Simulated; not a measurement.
# SiC (Moissanite 3C): field gradients as cell or settings change, part 2 of 2

Aim: follow the field gradients at the nuclei of SiC (Moissanite 3C) through further changes. The cell is a COD entry. Its positions were relaxed in an earlier run. Planned: z stretched by -3 %, ions relaxed; z stretched by -2 %, ions relaxed; z stretched by -1 %, ions relaxed; z stretched by +1 %, ions relaxed.

DFT, PBE, plane-wave PAW, default files, scalar-relativistic, frozen cores.

## Step 3: Z stretched by -2 %, ions relaxed

Input file input.yaml:

```yaml
crystal:
  lattice:
    - [0.0, 2.179, 2.13542]
    - [2.179, 0.0, 2.13542]
    - [2.179, 2.179, 0.0]
  atoms:
    - { symbol: Si, position: [0.0, 0.0, 0.0] }
    - { symbol: C, position: [0.25, 0.25, 0.25] }
kpoints:
  mp_grid: { grid: [17, 17, 17] }
scf:
  occupations: { method: fermi_dirac, width: 0.02 }
hamiltonian:
  xc: pbe
  pseudopotentials: { kind: paw, frozen_core: stored }
output:
  forces: true
  stress: true
  populations: true
  efg: {}
relax:
  f_tol: 0.02
  max_steps: 60
```

Command:

```bash
dft run input.yaml --threads 1 --pin off --max-ram 3072MiB --backend cpu --events-out ev --progress --plain --runs-dir out
```

Output, cut to the lines that bear on the results:

```text
Warning: output.stress: scf.convergence.dr2_threshold = 1e-7 eV (the SCF's general default) is looser than the 2e-10 eV advised for a printed stress (1e-10 eV for each atom of the cell: 2). What an SCF threshold leaves in a stress goes as its square root, and in the free energy as the [...]
Warning: RAYON_NUM_THREADS=1 ignored (pool sized by the plan → 1); use --threads N
[...]
Pseudopotentials: kind: paw
Pseudopotential: Si, paw, valence charge 4, recommended cutoff 420 eV (normal), Si.paw
Pseudopotential: C, paw, valence charge 4, recommended cutoff 420 eV (normal), C.paw
Functional definition: PBE
[...]
Crystal: 2 atoms, lattice volume = 20.278 Å³
Basis set: ecut = 420 eV, 403 PW (Γ), exchange–correlation on 48×48×48 points (8 copies of the dense FFT grid, shifted against one another)
Bands: 8, of which v1, the nominal top of the filled ones, is band 4 counted from 1 (3 counted from 0)
Symmetry: 8 space group operations
Space group: I-4m2 (ITA 119), of the structure as read, at distance tolerance 2.7e-5 Å
[...]
--- Stress (GPa, compression-positive) ---
        6.312192       0.000000       0.000000
       -0.000000       6.312192       0.000000
        0.000000       0.000000      11.280974
  P = ⅓ Tr σ = 7.9685 GPa (79.685 kbar)
--- PAW observables at the nuclei: V_zz in 10²¹ V/m², potentials from the cell's mean, atoms counted from 1 ---
  atom   1  Si V_zz =    +0.225448   η = 0.0000   by run symmetry: allowed
            electrostatic potential = -1362.554078 V   contact ρ = none
  atom   2  C  V_zz =    -0.143241   η = 0.0000   by run symmetry: allowed
            electrostatic potential = -419.058706 V   contact ρ = none
--- Band table (eV; the first three rows and the last of 405) ---
  k-point 0: bands = ["-5.8272", "9.6928", "9.6928", "9.8264", "16.1837", "17.1540", "17.2071", "17.2071"]
[...]
--- Relaxed structure (1 steps of the walk, 1 accepted, 0 SCFs on fresh bases) ---
  F+E_penalty+E_count = -887.13837575 eV   max|allowed force component| = 2.914e-16 eV/Å
  atoms:
    - { symbol: Si, position: [0.0, 0.0, 0.0] }
    - { symbol: C, position: [0.25, 0.25, 0.25] }
--- Löwdin populations: 2 sites ---
  site symbol       q [e]
     0     Si      2.9322
     1      C      4.9901
  spilling = 0.009714 (of n_electrons = 8.000000)
```

Wall time 24 s (1 thread of Intel Xeon at 2.50GHz (Skylake/Cascade Lake), shared host); peak memory 0.44 GiB.

No atom moved: the forces were under the tolerance from the start.

State: gap on the mesh 1.17 eV, largest force 0.000 eV/Å, pressure 8.0 GPa.

What changed since step 2 (V_zz in 10²¹ V/m²):

| site | atoms | V_zz, step 2 | V_zz, step 3 | η, step 2 | η, step 3 |
| --- | --- | --- | --- | --- | --- |
| Si | 1 | 0.34 | 0.23 | 0.00 | 0.00 |
| C | 2 | -0.21 | -0.14 | 0.00 | 0.00 |

The sizes of the gradients above 0.15 moved by 35 % at Si (0.34 to 0.23). With rigid cores the core electrons don't respond to the crystal's field.

## Step 4: Z stretched by -1 %, ions relaxed

input.yaml, as its differences from that of step 3:

```diff
@@ -2,4 +2,4 @@
   lattice:
-    - [0.0, 2.179, 2.13542]
-    - [2.179, 0.0, 2.13542]
+    - [0.0, 2.179, 2.15721]
+    - [2.179, 0.0, 2.15721]
     - [2.179, 2.179, 0.0]
```

Command:

```bash
dft run input.yaml --threads 1 --pin off --max-ram 3072MiB --backend cpu --events-out ev --progress --plain --runs-dir out
```

Output, cut to the lines that bear on the results:

```text
Warning: output.stress: scf.convergence.dr2_threshold = 1e-7 eV (the SCF's general default) is looser than the 2e-10 eV advised for a printed stress (1e-10 eV for each atom of the cell: 2). What an SCF threshold leaves in a stress goes as its square root, and in the free energy as the [...]
Warning: RAYON_NUM_THREADS=1 ignored (pool sized by the plan → 1); use --threads N
[...]
[... 4 set-up lines as earlier in the session ...]
[...]
Crystal: 2 atoms, lattice volume = 20.485 Å³
Basis set: ecut = 420 eV, 411 PW (Γ), exchange–correlation on 48×48×48 points (8 copies of the dense FFT grid, shifted against one another)
Bands: 8, of which v1, the nominal top of the filled ones, is band 4 counted from 1 (3 counted from 0)
[... 2 set-up lines as earlier in the session ...]
[...]
--- Stress (GPa, compression-positive) ---
        4.727521      -0.000000      -0.000000
       -0.000000       4.727521       0.000000
        0.000000       0.000000       7.254230
  P = ⅓ Tr σ = 5.5698 GPa (55.698 kbar)
--- PAW observables at the nuclei: V_zz in 10²¹ V/m², potentials from the cell's mean, atoms counted from 1 ---
  atom   1  Si V_zz =    +0.110805   η = 0.0000   by run symmetry: allowed
            electrostatic potential = -1362.355848 V   contact ρ = none
  atom   2  C  V_zz =    -0.072876   η = 0.0000   by run symmetry: allowed
            electrostatic potential = -418.855018 V   contact ρ = none
--- Band table (eV; the first three rows and the last of 405) ---
  k-point 0: bands = ["-5.8764", "9.5843", "9.5843", "9.6516", "15.9370", "16.9693", "16.9956", "16.9956"]
[...]
--- Relaxed structure (1 steps of the walk, 1 accepted, 0 SCFs on fresh bases) ---
  F+E_penalty+E_count = -887.15033855 eV   max|allowed force component| = 2.776e-16 eV/Å
  atoms:
    - { symbol: Si, position: [0.0, 0.0, 0.0] }
    - { symbol: C, position: [0.25, 0.25, 0.25] }
--- Löwdin populations: 2 sites ---
  site symbol       q [e]
     0     Si      2.9391
     1      C      4.9837
  spilling = 0.009655 (of n_electrons = 8.000000)
```

It took 23 s on 1 thread of Intel Xeon at 2.50GHz (Skylake/Cascade Lake), shared host; peak memory 0.44 GiB.

No atom moved: the forces were under the tolerance from the start.

At the end: gap on the mesh 1.29 eV, largest force 0.000 eV/Å, pressure 5.6 GPa.

What changed since step 2 (V_zz in 10²¹ V/m²):

| site | atoms | V_zz, step 2 | V_zz, step 4 | η, step 2 | η, step 4 |
| --- | --- | --- | --- | --- | --- |
| Si | 1 | 0.34 | 0.11 | 0.00 | 0.00 |
| C | 2 | -0.21 | -0.073 | 0.00 | 0.00 |

The sizes of the gradients above 0.15 moved by 68 % at Si (0.34 to 0.11). With rigid cores the core electrons don't respond to the crystal's field.

## Step 5: Z stretched by +1 %, ions relaxed

input.yaml, as its differences from that of step 4:

```diff
@@ -2,4 +2,4 @@
   lattice:
-    - [0.0, 2.179, 2.15721]
-    - [2.179, 0.0, 2.15721]
+    - [0.0, 2.179, 2.20079]
+    - [2.179, 0.0, 2.20079]
     - [2.179, 2.179, 0.0]
```

Command:

```bash
dft run input.yaml --threads 1 --pin off --max-ram 3072MiB --backend cpu --events-out ev --progress --plain --runs-dir out
```

Output, cut to the lines that bear on the results:

```text
Warning: output.stress: scf.convergence.dr2_threshold = 1e-7 eV (the SCF's general default) is looser than the 2e-10 eV advised for a printed stress (1e-10 eV for each atom of the cell: 2). What an SCF threshold leaves in a stress goes as its square root, and in the free energy as the [...]
Warning: RAYON_NUM_THREADS=1 ignored (pool sized by the plan → 1); use --threads N
[...]
[... 4 set-up lines as earlier in the session ...]
[...]
Crystal: 2 atoms, lattice volume = 20.899 Å³
Basis set: ecut = 420 eV, 411 PW (Γ), exchange–correlation on 48×48×48 points (8 copies of the dense FFT grid, shifted against one another)
Bands: 8, of which v1, the nominal top of the filled ones, is band 4 counted from 1 (3 counted from 0)
[... 1 set-up line as earlier in the session ...]
Space group: I-4m2 (ITA 119), of the structure as read, at distance tolerance 2.8e-5 Å
[...]
--- Stress (GPa, compression-positive) ---
        1.928590      -0.000000       0.000000
        0.000000       1.928590       0.000000
        0.000000       0.000000      -0.673958
  P = ⅓ Tr σ = 1.0611 GPa (10.611 kbar)
--- PAW observables at the nuclei: V_zz in 10²¹ V/m², potentials from the cell's mean, atoms counted from 1 ---
  atom   1  Si V_zz =    -0.106508   η = 0.0000   by run symmetry: allowed
            electrostatic potential = -1361.966294 V   contact ρ = none
  atom   2  C  V_zz =    +0.074825   η = 0.0000   by run symmetry: allowed
            electrostatic potential = -418.458445 V   contact ρ = none
--- Band table (eV; the first three rows and the last of 405) ---
  k-point 0: bands = ["-5.9710", "9.3094", "9.3779", "9.3779", "15.4518", "16.5876", "16.5876", "16.6135"]
[...]
--- Relaxed structure (1 steps of the walk, 1 accepted, 0 SCFs on fresh bases) ---
  F+E_penalty+E_count = -887.15879987 eV   max|allowed force component| = 2.359e-16 eV/Å
  atoms:
    - { symbol: Si, position: [0.0, 0.0, 0.0] }
    - { symbol: C, position: [0.24999999999999997, 0.24999999999999997, 0.25] }
--- Löwdin populations: 2 sites ---
  site symbol       q [e]
     0     Si      2.9527
     1      C      4.9710
  spilling = 0.009547 (of n_electrons = 8.000000)
```

Wall time 26 s (1 thread of Intel Xeon at 2.50GHz (Skylake/Cascade Lake), shared host); peak memory 0.44 GiB.

No atom moved: the forces were under the tolerance from the start.

The run ends with gap on the mesh 1.36 eV, largest force 0.000 eV/Å, pressure 1.1 GPa.

Against step 2 (V_zz in 10²¹ V/m²):

| site | atoms | V_zz, step 2 | V_zz, step 5 | η, step 2 | η, step 5 |
| --- | --- | --- | --- | --- | --- |
| Si | 1 | 0.34 | -0.11 | 0.00 | 0.00 |
| C | 2 | -0.21 | 0.075 | 0.00 | 0.00 |

The sizes of the gradients above 0.15 moved by 69 % at Si (0.34 to -0.11), with a change of sign at Si, C. With rigid cores the core electrons don't respond to the crystal's field.

## Step 6: Outcome

This closing draws on all 2 parts.

```
                                                 quantity                                                                value
                                           state (step 1)  gap on the mesh 1.40 eV, largest force 0.000 eV/Å, pressure 3.3 GPa
                         V_zz by site, step 1 (10²¹ V/m²)                                                 all zero by symmetry
step 3 (z stretched by -2 %, ions relaxed) against step 2                                            35 % at Si (0.34 to 0.23)
step 4 (z stretched by -1 %, ions relaxed) against step 2                                            68 % at Si (0.34 to 0.11)
step 5 (z stretched by +1 %, ions relaxed) against step 2           69 % at Si (0.34 to -0.11), with a change of sign at Si, C
```

In words: All gradients vanish by symmetry in step 1.

The gaps are Kohn-Sham values of a semilocal functional, not quasiparticle or optical gaps. Such gaps usually fall short of the measured ones.
